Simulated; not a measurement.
# BaSr4: one candidate of a structure search

Aim: relax a trial structure of BaSr4 and see where it ends.

Method: DFT PBE, scalar-relativistic, plane waves, PAW.

### 1 The structure to begin with

It takes space group Im-3m (No. 229, cubic). The conventional cell has a = 6.721 Å, b = 6.721 Å, c = 6.721 Å, α = 90.00°, β = 90.00°, γ = 90.00°. Ba (site symmetry m-3m) is surrounded by 8 Sr at 2.91 Å. Sr (site symmetry -3m) has 2 Ba at 2.91 Å as nearest neighbours.

As a file:

```cif
data_structure
_symmetry_space_group_name_H-M 'P 1'
_symmetry_Int_Tables_number 1
_cell_length_a 5.8204
_cell_length_b 5.8204
_cell_length_c 5.8204
_cell_angle_alpha 109.471
_cell_angle_beta 109.471
_cell_angle_gamma 109.471
_cell_volume 151.79
loop_
_atom_site_label
_atom_site_type_symbol
_atom_site_fract_x
_atom_site_fract_y
_atom_site_fract_z
_atom_site_occupancy
Ba1 Ba 0.00000 0.00000 0.00000 1
Sr1 Sr 0.00000 0.00000 0.50000 1
Sr2 Sr 0.50000 0.00000 0.00000 1
Sr3 Sr 0.50000 0.50000 0.50000 1
Sr4 Sr 0.00000 0.50000 0.00000 1
```

The cell is invented: species swapped into a database cell of NiHg4 (Im-3m, No. 229), with Ba on the Ni sites and Sr on the Hg sites. The dimensions are guesses.

### 2 A first look at the guess

File input.yaml:

```yaml
crystal:
  lattice:
    - [-3.36041548, 3.36041548, 3.36041548]
    - [3.36041548, -3.36041548, 3.36041548]
    - [3.36041548, 3.36041548, -3.36041548]
  atoms:
    - { symbol: Ba, position: [0.0, 0.0, 0.0] }
    - { symbol: Sr, position: [0.0, 0.0, 0.5] }
    - { symbol: Sr, position: [0.5, 0.0, 0.0] }
    - { symbol: Sr, position: [0.5, 0.5, 0.5] }
    - { symbol: Sr, position: [0.0, 0.5, 0.0] }
basis:
  ecutwfc: 420
kpoints:
  mp_grid: { grid: [4, 4, 4] }
hamiltonian:
  xc: pbe
scf:
  occupations: { method: gaussian, width: 0.1 }
  lower_state_search: "off"
output:
  forces: true
  stress: true
  eigenvalues: true
```

The run is started by

```bash
$ dft run input.yaml --threads 1 --pin off --max-ram 2048MiB --backend cpu --events-out ev --progress --plain --runs-dir out
```

Standard output (excerpt; [...] marks lines left out):

```text
Warning: RAYON_NUM_THREADS=1 ignored (pool sized by the plan → 1); use --threads N
[...]
Pseudopotentials: kind: paw
Pseudopotential: Ba, paw, valence charge 10, recommended cutoff 420 eV (normal), Ba.paw
Pseudopotential: Sr, paw, valence charge 10, recommended cutoff 420 eV (normal), Sr.paw
Functional definition: PBE
[...]
Crystal: 5 atoms, lattice volume = 151.789 Å³
Basis set: ecut = 420 eV, 3043 PW (Γ), exchange–correlation on 80×80×80 points (8 copies of the dense FFT grid, shifted against one another)
Bands: 30, of which v1, the nominal top of the filled ones, is band 25 counted from 1 (24 counted from 0)
Symmetry: 48 space group operations
Space group: Im-3m (ITA 229), of the structure as read, at distance tolerance 5.3e-5 Å
k-points: 8 of 64
[...]
SCF iter   1: F=—  HF=-20117.883023 eV  |F-HF|=—  |Δ(HF+E_count)|=         —  Δρ=4.48e-3  dr2=4.30e-2  ethr=1.77e-3  ⟨swp⟩=12.6  Hψ=1743  notcnv=0
[...]
SCF iter   6: F=-20117.880469 eV  HF=-20117.880469 eV  |F-HF|=5.06e-9  |Δ(HF+E_count)|=   7.60e-7  Δρ=3.42e-6  dr2=1.97e-8  ethr=2.00e-10  ⟨swp⟩=10.1  Hψ=1277  notcnv=0
[...]
SCF converged after 6 iterations
Free energy (F): -20117.880469 eV
[...]
E sigma→0 (E₀):  -20117.872737 eV
Entropy (-TS):   -0.015464 eV (-3.093 meV/atom)
Fermi energy:    10.834370 eV
[...]
--- Forces (eV/Å), atoms counted from 1 ---
  atom   1  Ba    -0.00000000     0.00000000     0.00000000
  atom   2  Sr    -0.00000000    -0.00000000     0.00000000
  atom   3  Sr    -0.00000000     0.00000000    -0.00000000
  atom   4  Sr    -0.00000000     0.00000000    -0.00000000
  atom   5  Sr    -0.00000000    -0.00000000    -0.00000000
[...]
--- Stress (GPa, compression-positive) ---
       19.528298       0.000000       0.000000
       -0.000000      19.528298      -0.000000
       -0.000000       0.000000      19.528298
  P = ⅓ Tr σ = 19.5283 GPa (195.283 kbar)
--- Band table (eV; the first three rows and the last of 8) ---
[...]
```

It took 1.1 s on 1 thread of AMD EPYC 9R45 (Zen 5), shared host; peak memory 0.44 GiB.

The probe gives pressure 19.5 GPa, largest force 0.00 eV/Å, gap on this mesh none (metal). A cheap, loose relaxation comes first.

### 3 Coarse relaxation

input.yaml, as its differences from that of step 2:

```diff
@@ -24 +24,6 @@
   eigenvalues: true
+relax:
+  adjacent_minimum: "off"
+  f_tol: 0.04
+  max_steps: 70
+  cell: { stress_tol: 0.4 }
```

The run is started by

```bash
$ dft run input.yaml --threads 1 --pin off --max-ram 2048MiB --backend cpu --events-out ev --progress --plain --runs-dir out
```

Standard output:

```text
Warning: RAYON_NUM_THREADS=1 ignored (pool sized by the plan → 1); use --threads N
Engine: dft, x86_64-unknown-linux-gnu
[... 4 set-up lines as earlier in the session ...]
  parameter kappa = 0.804
  parameter beta = 0.06672455060314922
  exchange = pbe_x(kappa = kappa, mu = beta*pi^2/3)
  correlation = pbe_c(beta = beta)
Crystal: 5 atoms, lattice volume = 151.789 Å³
Basis set: ecut = 420 eV, 3043 PW (Γ), exchange–correlation on 80×80×80 points (8 copies of the dense FFT grid, shifted against one another)
Bands: 30, of which v1, the nominal top of the filled ones, is band 25 counted from 1 (24 counted from 0)
[... 2 set-up lines as earlier in the session ...]
k-points: 8 of 64
Non-local potential: Ba, projectors of the file, l = 0: 3, l = 1: 2, l = 2: 2, l = 3: 2
Non-local potential: Sr, projectors of the file, l = 0: 3, l = 1: 2, l = 2: 2
PAW form: soft (Blöchl's): semilocal exchange-correlation on the pseudo side does not see the compensation charge
PAW one-centre angular grid: Ba, 194 points (default); XC on 64 Gauss nodes
PAW one-centre angular grid: Sr, 110 points (default); XC on 64 Gauss nodes
Initial density: superposition of atomic densities (neutral atoms: chi_scale 0, normalization atom), corrected by the library's trained network
Initial wavefunctions: pseudopotential atomic-orbital guess
Functional: x = pbe(κ = 0.804, μ = 0.2195149727645171), c = pbe(β = 0.06672455060314922)
SCF iter   1: F=—  HF=-20117.883023 eV  |F-HF|=—  |Δ(HF+E_count)|=         —  Δρ=4.48e-3  dr2=4.30e-2  ethr=1.77e-3  ⟨swp⟩=12.6  Hψ=1743  notcnv=0
preconditioner: auto → Resta (q_TF=auto, 2.267 Å⁻¹)  ε∞=2.8  [insulator: Δε(μ)=0.134 eV  Ē_g=14.017 eV  σ=0.100 eV  W_gap=0.61  n_scr=18 (ndim 8)  ℏωp=19.0 eV  f_vac=0.000  D(μ)=2.89/eV (n_scr^D=12)  ε∞_Penn≈2.8]
SCF iter   2: F=—  HF=-20117.878282 eV  |F-HF|=—  |Δ(HF+E_count)|=   4.74e-3  Δρ=2.40e-3  dr2=7.71e-3  ethr=8.60e-5  ⟨swp⟩=2.9  Hψ=488  notcnv=0  defer=2
SCF iter   3: F=—  HF=-20117.879993 eV  |F-HF|=—  |Δ(HF+E_count)|=   1.71e-3  Δρ=9.28e-4  dr2=1.08e-3  ethr=1.54e-5  ⟨swp⟩=2.8  Hψ=392  notcnv=0  defer=2
SCF iter   4: F=—  HF=-20117.880449 eV  |F-HF|=—  |Δ(HF+E_count)|=   4.56e-4  Δρ=1.70e-4  dr2=4.27e-5  ethr=2.16e-6  ⟨swp⟩=3.0  Hψ=441  notcnv=0  defer=2
SCF iter   5: F=—  HF=-20117.880469 eV  |F-HF|=—  |Δ(HF+E_count)|=   2.01e-5  Δρ=3.19e-5  dr2=1.21e-6  ethr=8.54e-8  ⟨swp⟩=3.0  Hψ=439  notcnv=0  defer=2
SCF iter   6: F=-20117.880469 eV  HF=-20117.880469 eV  |F-HF|=5.08e-9  |Δ(HF+E_count)|=   7.59e-7  Δρ=3.42e-6  dr2=1.97e-8  ethr=2.00e-10  ⟨swp⟩=10.0  Hψ=1276  notcnv=0
SCF 1 converged in 6 iterations: F = -20117.880469 eV  dr2 = 1.97e-8
relax step   1: F+E_penalty+E_count = -20117.88046945 eV  Δ(F+E_penalty+E_count) = +0.000e0 eV  max|allowed force component| = 4.291e-29 eV/Å  Δτ_max = 0.0000 Å  P = +19.528 GPa  Ω = 151.789 Å³  (6 SCF iters, dr2 threshold 1.00e-7 eV, accepted)
Crystal: 5 atoms, lattice volume = 175.087 Å³
Basis set: ecut = 420 eV, 3463 PW (Γ), exchange–correlation on 80×80×80 points (8 copies of the dense FFT grid, shifted against one another)
Initial density: handed on by an earlier stage of this run
Initial wavefunctions: those handed on with the density
iter 1 solved again at ethr=7.67e-4 eV; its pass at ethr=3.10e-3 eV (dr2=3.83e-1 eV) is discarded
SCF iter   1: F=—  HF=-20120.225552 eV  |F-HF|=—  |Δ(HF+E_count)|=         —  Δρ=8.61e-3  dr2=3.87e-1  ethr=7.67e-4  ⟨swp⟩=1.0  Hψ=1463  notcnv=0
preconditioner: auto → Kerker (q_TF=auto, 2.214 Å⁻¹)  [metal: Δε(μ)=0.062 eV  Ē_g=1.831 eV  σ=0.100 eV  W_gap=0.31  n_scr=42 (ndim 8)  ℏωp=8.9 eV  f_vac=0.000  D(μ)=5.63/eV (n_scr^D=42)]
SCF iter   2: F=—  HF=-20120.164987 eV  |F-HF|=—  |Δ(HF+E_count)|=   6.06e-2  Δρ=4.82e-3  dr2=1.18e-1  ethr=7.67e-4  ⟨swp⟩=1.1  Hψ=242  notcnv=0
SCF iter   3: F=—  HF=-20120.140140 eV  |F-HF|=—  |Δ(HF+E_count)|=   2.48e-2  Δρ=7.76e-4  dr2=1.10e-3  ethr=2.37e-4  ⟨swp⟩=2.9  Hψ=444  notcnv=0
SCF iter   4: F=—  HF=-20120.140150 eV  |F-HF|=—  |Δ(HF+E_count)|=   9.56e-6  Δρ=3.07e-4  dr2=4.92e-4  ethr=2.20e-6  ⟨swp⟩=2.0  Hψ=436  notcnv=0
SCF iter   5: F=—  HF=-20120.140059 eV  |F-HF|=—  |Δ(HF+E_count)|=   9.09e-5  Δρ=7.17e-5  dr2=1.72e-5  ethr=9.84e-7  ⟨swp⟩=2.0  Hψ=272  notcnv=0
SCF iter   6: F=—  HF=-20120.140062 eV  |F-HF|=—  |Δ(HF+E_count)|=   2.81e-6  Δρ=2.30e-5  dr2=9.87e-7  ethr=3.45e-8  ⟨swp⟩=2.4  Hψ=461  notcnv=0
SCF iter   7: F=-20120.140061 eV  HF=-20120.140062 eV  |F-HF|=3.52e-8  |Δ(HF+E_count)|=   1.03e-7  Δρ=4.73e-6  dr2=8.33e-8  ethr=1.00e-9  ⟨swp⟩=9.5  Hψ=1434  notcnv=0
SCF 2 converged in 7 iterations: F = -20120.140061 eV  dr2 = 8.33e-8
relax step   2: F+E_penalty+E_count = -20120.14006148 eV  Δ(F+E_penalty+E_count) = -2.260e0 eV  max|allowed force component| = 2.850e-29 eV/Å  Δτ_max = 0.0000 Å  P = +12.341 GPa  Ω = 175.087 Å³  energy of the carried Pulay correction = -6.882e-4 eV  (7 SCF iters, dr2 threshold 5.00e-7 eV, accepted)
Crystal: 5 atoms, lattice volume = 200.656 Å³
Basis set: ecut = 420 eV, 3925 PW (Γ), exchange–correlation on 80×80×80 points (8 copies of the dense FFT grid, shifted against one another)
iter 1 solved again at ethr=5.30e-4 eV; its pass at ethr=3.10e-3 eV (dr2=2.65e-1 eV) is discarded
SCF iter   1: F=—  HF=-20121.771935 eV  |F-HF|=—  |Δ(HF+E_count)|=         —  Δρ=6.49e-3  dr2=2.69e-1  ethr=5.30e-4  ⟨swp⟩=1.8  Hψ=1432  notcnv=0
preconditioner: auto → Kerker (q_TF=auto, 2.164 Å⁻¹)  [metal: Δε(μ)=0.054 eV  Ē_g=1.768 eV  σ=0.100 eV  W_gap=0.29  n_scr=42 (ndim 8)  ℏωp=8.3 eV  f_vac=0.000  D(μ)=6.21/eV (n_scr^D=42)]
SCF iter   2: F=—  HF=-20121.729427 eV  |F-HF|=—  |Δ(HF+E_count)|=   4.25e-2  Δρ=3.80e-3  dr2=9.41e-2  ethr=5.30e-4  ⟨swp⟩=2.0  Hψ=381  notcnv=0
SCF iter   3: F=—  HF=-20121.707965 eV  |F-HF|=—  |Δ(HF+E_count)|=   2.15e-2  Δρ=6.09e-4  dr2=8.14e-4  ethr=1.88e-4  ⟨swp⟩=2.5  Hψ=406  notcnv=0
SCF iter   4: F=—  HF=-20121.708178 eV  |F-HF|=—  |Δ(HF+E_count)|=   2.13e-4  Δρ=1.41e-4  dr2=4.86e-5  ethr=1.63e-6  ⟨swp⟩=3.1  Hψ=531  notcnv=0
SCF iter   5: F=—  HF=-20121.708211 eV  |F-HF|=—  |Δ(HF+E_count)|=   3.24e-5  Δρ=5.41e-5  dr2=1.08e-5  ethr=9.73e-8  ⟨swp⟩=2.2  Hψ=414  notcnv=0
SCF iter   6: F=-20121.708212 eV  HF=-20121.708211 eV  |F-HF|=7.81e-8  |Δ(HF+E_count)|=   5.98e-7  Δρ=1.35e-5  dr2=3.32e-7  ethr=1.00e-9  ⟨swp⟩=9.9  Hψ=1763  notcnv=0
SCF 3 converged in 6 iterations: F = -20121.708212 eV  dr2 = 3.32e-7
relax step   3: F+E_penalty+E_count = -20121.70821154 eV  Δ(F+E_penalty+E_count) = -1.568e0 eV  max|allowed force component| = 1.168e-29 eV/Å  Δτ_max = 0.0000 Å  P = +7.650 GPa  Ω = 200.656 Å³  energy of the carried Pulay correction = -1.340e-3 eV  (6 SCF iters, dr2 threshold 5.00e-7 eV, accepted)
[... from here on, the SCF cycles and remarks between the steps are left out ...]
relax step   4: F+E_penalty+E_count = -20122.73135052 eV  Δ(F+E_penalty+E_count) = -1.023e0 eV  max|allowed force component| = 9.572e-30 eV/Å  Δτ_max = 0.0000 Å  P = +4.371 GPa  Ω = 228.600 Å³  energy of the carried Pulay correction = -1.954e-3 eV  (7 SCF iters, dr2 threshold 5.00e-7 eV, accepted)
relax step   5: F+E_penalty+E_count = -20123.33701683 eV  Δ(F+E_penalty+E_count) = -6.057e-1 eV  max|allowed force component| = 1.325e-29 eV/Å  Δτ_max = 0.0000 Å  P = +2.204 GPa  Ω = 259.026 Å³  energy of the carried Pulay correction = -2.530e-3 eV  (7 SCF iters, dr2 threshold 5.00e-7 eV, accepted)
relax step   6: F+E_penalty+E_count = -20123.64691446 eV  Δ(F+E_penalty+E_count) = -3.099e-1 eV  max|allowed force component| = 3.787e-29 eV/Å  Δτ_max = 0.0000 Å  P = +0.830 GPa  Ω = 292.919 Å³  energy of the carried Pulay correction = -3.084e-3 eV  (7 SCF iters, dr2 threshold 5.00e-7 eV, accepted)
relax step   7: F+E_penalty+E_count = -20123.68328278 eV  Δ(F+E_penalty+E_count) = -3.637e-2 eV  max|allowed force component| = 1.283e-29 eV/Å  Δτ_max = 0.0000 Å  P = -0.508 GPa  Ω = 329.340 Å³  energy of the carried Pulay correction = -3.597e-3 eV  (7 SCF iters, dr2 threshold 5.00e-7 eV, accepted)
relax step   8: F+E_penalty+E_count = -20123.70530837 eV  Δ(F+E_penalty+E_count) = -2.203e-2 eV  max|allowed force component| = 3.808e-29 eV/Å  Δτ_max = 0.0000 Å  P = +0.039 GPa  Ω = 314.492 Å³  energy of the carried Pulay correction = -3.397e-3 eV  (6 SCF iters, dr2 threshold 5.00e-7 eV, accepted)
relax step   9: F+E_penalty+E_count = -20123.87028943 eV  Δ(F+E_penalty+E_count) = -1.650e-1 eV  max|allowed force component| = 6.611e-29 eV/Å  Δτ_max = 0.0000 Å  P = +0.703 GPa  Ω = 314.492 Å³  stress off target by 7.03e-1 GPa  SCF on the basis re-selected at this cell (its energy is not comparable with the rows above)  (6 SCF iters)
relax step  10: F+E_penalty+E_count = -20123.92411596 eV  Δ(F+E_penalty+E_count) = -5.383e-2 eV  max|allowed force component| = 1.073e-29 eV/Å  Δτ_max = 0.0000 Å  P = +0.298 GPa  Ω = 331.935 Å³  energy of the carried Pulay correction = -1.760e-4 eV  (6 SCF iters, dr2 threshold 5.00e-7 eV, accepted)
relax step  11: F+E_penalty+E_count = -20123.93797487 eV  Δ(F+E_penalty+E_count) = -1.386e-2 eV  max|allowed force component| = 7.816e-30 eV/Å  Δτ_max = 0.0000 Å  P = +0.035 GPa  Ω = 346.052 Å³  energy of the carried Pulay correction = -3.744e-4 eV  (8 SCF iters, accepted)
Basis set: ecut = 420 eV, 6819 PW (Γ), exchange–correlation on 108×108×108 points (8 copies of the dense FFT grid, shifted against one another)
iter 1 solved again at ethr=2.18e-6 eV; its pass at ethr=3.10e-3 eV (dr2=1.09e-3 eV) is discarded
SCF iter   1: F=—  HF=-20123.938374 eV  |F-HF|=—  |Δ(HF+E_count)|=         —  Δρ=3.02e-5  dr2=4.67e-7  ethr=2.18e-6  ⟨swp⟩=4.1  Hψ=2160  notcnv=0
eigensolver tolerance schedule: the retry pair's looser diagonalisation over-reported the residual by 2334.65 of it (diagonalisation noise at an unbounded share of the residual, at the tolerance the schedule requests for it); recorded, not acted on — ethr = c·dr2/N_el stays at c = 1.0e-1
preconditioner: auto → Kerker (q_TF=auto, 1.976 Å⁻¹)  [metal: Δε(μ)=0.062 eV  Ē_g=1.497 eV  σ=0.100 eV  W_gap=0.34  n_scr=42 (ndim 8)  ℏωp=6.3 eV  f_vac=0.000  D(μ)=8.34/eV (n_scr^D=54)]
SCF iter   2: F=—  HF=-20123.938291 eV  |F-HF|=—  |Δ(HF+E_count)|=   8.30e-5  Δρ=1.52e-5  dr2=9.34e-8  ethr=9.35e-10  ⟨swp⟩=3.8  Hψ=594  notcnv=0
SCF iter   3: F=—  HF=-20123.938291 eV  |F-HF|=—  |Δ(HF+E_count)|=   3.89e-7  Δρ=2.25e-6  dr2=4.41e-9  ethr=1.87e-10  ⟨swp⟩=2.0  Hψ=442  notcnv=0
SCF iter   4: F=-20123.938291 eV  HF=-20123.938291 eV  |F-HF|=6.80e-10  |Δ(HF+E_count)|=   8.70e-9  Δρ=2.75e-7  dr2=1.06e-9  ethr=6.40e-12  ⟨swp⟩=8.6  Hψ=1195  notcnv=0
SCF 12 converged in 4 iterations: F = -20123.938291 eV  dr2 = 1.06e-9
relax step  12: F+E_penalty+E_count = -20123.93829120 eV  Δ(F+E_penalty+E_count) = -3.163e-4 eV  max|allowed force component| = 5.627e-30 eV/Å  Δτ_max = 0.0000 Å  P = +0.034 GPa  Ω = 346.052 Å³  stress off target by 3.41e-2 GPa  SCF on the basis re-selected at this cell (its energy is not comparable with the rows above)  (4 SCF iters)
basis re-selected at this cell: Δ(F+E_penalty+E_count) = -3.163e-4 eV, ΔP = -0.001 GPa vs the last step (what re-selecting the basis moved, of the pressure what is left beyond the Pulay correction that the steps carried, after the strain that the cell walked since its last selection, with what the two solves' SCF thresholds leave and, on support functions, any second-order correction that the steps lacked; it is no measure of the basis error at this ecutwfc). The dense FFT grid was sized anew with the basis: this SCF ran on 54×54×54 points, the steps before it on 50×50×50, so part of this shift can come from that change (see relax.cell in the input reference). This SCF's stress stands 3.41e-2 GPa from its target on what of the cell is left free (relax.cell.stress_tol is 4.00e-1 GPa) and its largest allowed force component is 5.63e-30 eV/Å (relax.f_tol is 4.00e-2 eV/Å): within both
SCF converged after 4 iterations
Free energy (F): -20123.938291 eV
Harris-Foulkes:  -20123.938291 eV  (|F-HF|=6.80e-10)
Internal energy: -20123.896581 eV  (E = F + TS)
E sigma→0 (E₀):  -20123.917436 eV
Entropy (-TS):   -0.041710 eV (-8.342 meV/atom)
Fermi energy:    3.694437 eV
--- Per-component energies (eV) ---
  E_band       = -711.525825
  E_kinetic    = 1129.966652
  E_local      = -3984.388315  (includes V_loc(G=0)·N_el)
  E_nonlocal   = 869.748712
  E_hartree    = 1119.980159
  E_xc         = -849.428212
  E_vxc        = -768.106064  (∫ρ·V_xc dr)
  E_paw        = -16004.928496  (= ΣΔE_a)
  E_vpaw       = -198.707547  (= ΣTr[D̂ρ^β])
  E_aug_tail   = -0.000007  (compensation charges beyond the density's cutoff)
  E_ewald      = -2404.847074
  E_smearing   = -0.041710  (= −TS)
  E_closure    = 0.000000  (closes the sum)
  Σ components = -20123.938291   (vs F -20123.938291, Δ=0.00e0)
--- Forces (eV/Å), atoms counted from 1 ---
  atom   1  Ba     0.00000000    -0.00000000    -0.00000000
  atom   2  Sr     0.00000000    -0.00000000    -0.00000000
  atom   3  Sr     0.00000000    -0.00000000     0.00000000
  atom   4  Sr     0.00000000    -0.00000000    -0.00000000
  atom   5  Sr     0.00000000    -0.00000000    -0.00000000
  max |Σ_I F_I| component: 5.08e-29 eV/Å
--- Stress (GPa, compression-positive) ---
        0.034131      -0.000000       0.000000
        0.000000       0.034131       0.000000
        0.000000      -0.000000       0.034131
  P = ⅓ Tr σ = 0.0341 GPa (0.341 kbar)
--- Band table (eV; the first three rows and the last of 8) ---
  k-point 0: bands = ["-33.2111", "-33.2055", "-33.2055", "-33.2055", "-24.7412", "-15.2257", "-15.2257", "-15.2257", "-15.2102", "-15.2102", "-15.2102", "-15.1513", "-15.1513", "-15.1513", "-15.1411", "-15.1373", "-15.1373", "-10.0121", "-10.0121", "-10.0121", "0.7855", "3.1880", "3.1880", "3.1880", "3.3368", "3.3368", "3.8581", "4.4806", "4.4806", "5.1967"]
  k-point 1: bands = ["-33.2103", "-33.2063", "-33.2055", "-33.2055", "-24.7415", "-15.2223", "-15.2181", "-15.2123", "-15.2045", "-15.2044", "-15.1994", "-15.1606", "-15.1599", "-15.1518", "-15.1492", "-15.1479", "-15.1399", "-10.0299", "-10.0211", "-10.0126", "1.0913", "2.9130", "3.1967", "3.4257", "3.4331", "3.5125", "3.8512", "4.3579", "4.4957", "4.8673"]
  k-point 2: bands = ["-33.2083", "-33.2083", "-33.2055", "-33.2055", "-24.7418", "-15.2203", "-15.2135", "-15.1875", "-15.1837", "-15.1833", "-15.1807", "-15.1795", "-15.1788", "-15.1740", "-15.1731", "-15.1447", "-15.1442", "-10.0476", "-10.0301", "-10.0131", "1.7430", "2.1387", "3.1949", "3.4956", "3.8093", "3.9531", "3.9540", "4.0574", "4.4843", "4.7152"]
  k-point 7: bands = ["-33.2083", "-33.2083", "-33.2083", "-33.2028", "-24.7424", "-15.2231", "-15.2177", "-15.2177", "-15.2071", "-15.2071", "-15.2071", "-15.1460", "-15.1460", "-15.1460", "-15.1428", "-15.1428", "-15.1428", "-10.0486", "-10.0486", "-10.0486", "2.6291", "2.6291", "2.6291", "3.1849", "3.2549", "3.2549", "4.7373", "4.7373", "4.7373", "4.8998"]
--- Relaxed structure (10 steps of the walk, 10 accepted, 2 SCFs on fresh bases) ---
  F+E_penalty+E_count = -20123.93829120 eV   max|allowed force component| = 5.627e-30 eV/Å   (the final SCF, on the basis selected at the relaxed cell)
  cell:  # Å, volume = 346.0515 Å³
    - [-4.422762192427066, 4.422762192427066, 4.422762192427066]
    - [4.422762192427066, -4.422762192427066, 4.422762192427066]
    - [4.422762192427066, 4.422762192427066, -4.422762192427066]
  atoms:
    - { symbol: Ba, position: [-1.3945982451376395e-34, 6.8583667123905915e-34, 4.393939676462073e-34] }
    - { symbol: Sr, position: [0.0, 0.0, 0.5] }
    - { symbol: Sr, position: [0.5, 0.0, 0.0] }
    - { symbol: Sr, position: [0.5, 0.5, 0.5] }
    - { symbol: Sr, position: [0.0, 0.5, 0.0] }
```

Wall time 17 s (1 thread of AMD EPYC 9R45 (Zen 5), shared host); peak memory 0.58 GiB.

The steps of the relaxation:

| step | E - E(step 1) (eV/cell) | largest force component (eV/Å) | pressure (GPa) | volume (Å³) |
| --- | --- | --- | --- | --- |
| 1 | 0.0000 | 0.0000 | 19.53 | 151.79 |
| 2 | -2.2596 | 0.0000 | 12.34 | 175.09 |
| 3 | -3.8277 | 0.0000 | 7.65 | 200.66 |
| 4 | -4.8509 | 0.0000 | 4.37 | 228.60 |
| 5 | -5.4565 | 0.0000 | 2.20 | 259.03 |
| 6 | -5.7664 | 0.0000 | 0.83 | 292.92 |
| 7 | -5.8028 | 0.0000 | -0.51 | 329.34 |
| 8 | -5.8248 | 0.0000 | 0.04 | 314.49 |
| 9 | -5.9898 | 0.0000 | 0.70 | 314.49 |
| 10 | -6.0436 | 0.0000 | 0.30 | 331.94 |
| 11 | -6.0575 | 0.0000 | 0.03 | 346.05 |
| 12 | -6.0578 | 0.0000 | 0.03 | 346.05 |

Step 1 is the start. Steps 9, 12 each repeat the geometry before them on a plane-wave basis chosen anew, so the energy can jump there without any move.

Lengths and angles in the start's conventional setting:

|  | before | after | change |
| --- | --- | --- | --- |
| a (Å) | 6.721 | 8.846 | +31.6 % |
| b (Å) | 6.721 | 8.846 | +31.6 % |
| c (Å) | 6.721 | 8.846 | +31.6 % |
| volume (Å³/atom) | 30.36 | 69.21 | +128.0 % |
| shortest distance (Å) | 2.910 | 3.830 | +31.6 % |
| space group (0.01 Å) | Im-3m | Im-3m | same |

Forces and stress were held to the start's 48 operations: a distortion of lower symmetry was not tested.

(Continued in part 2 of 2.)
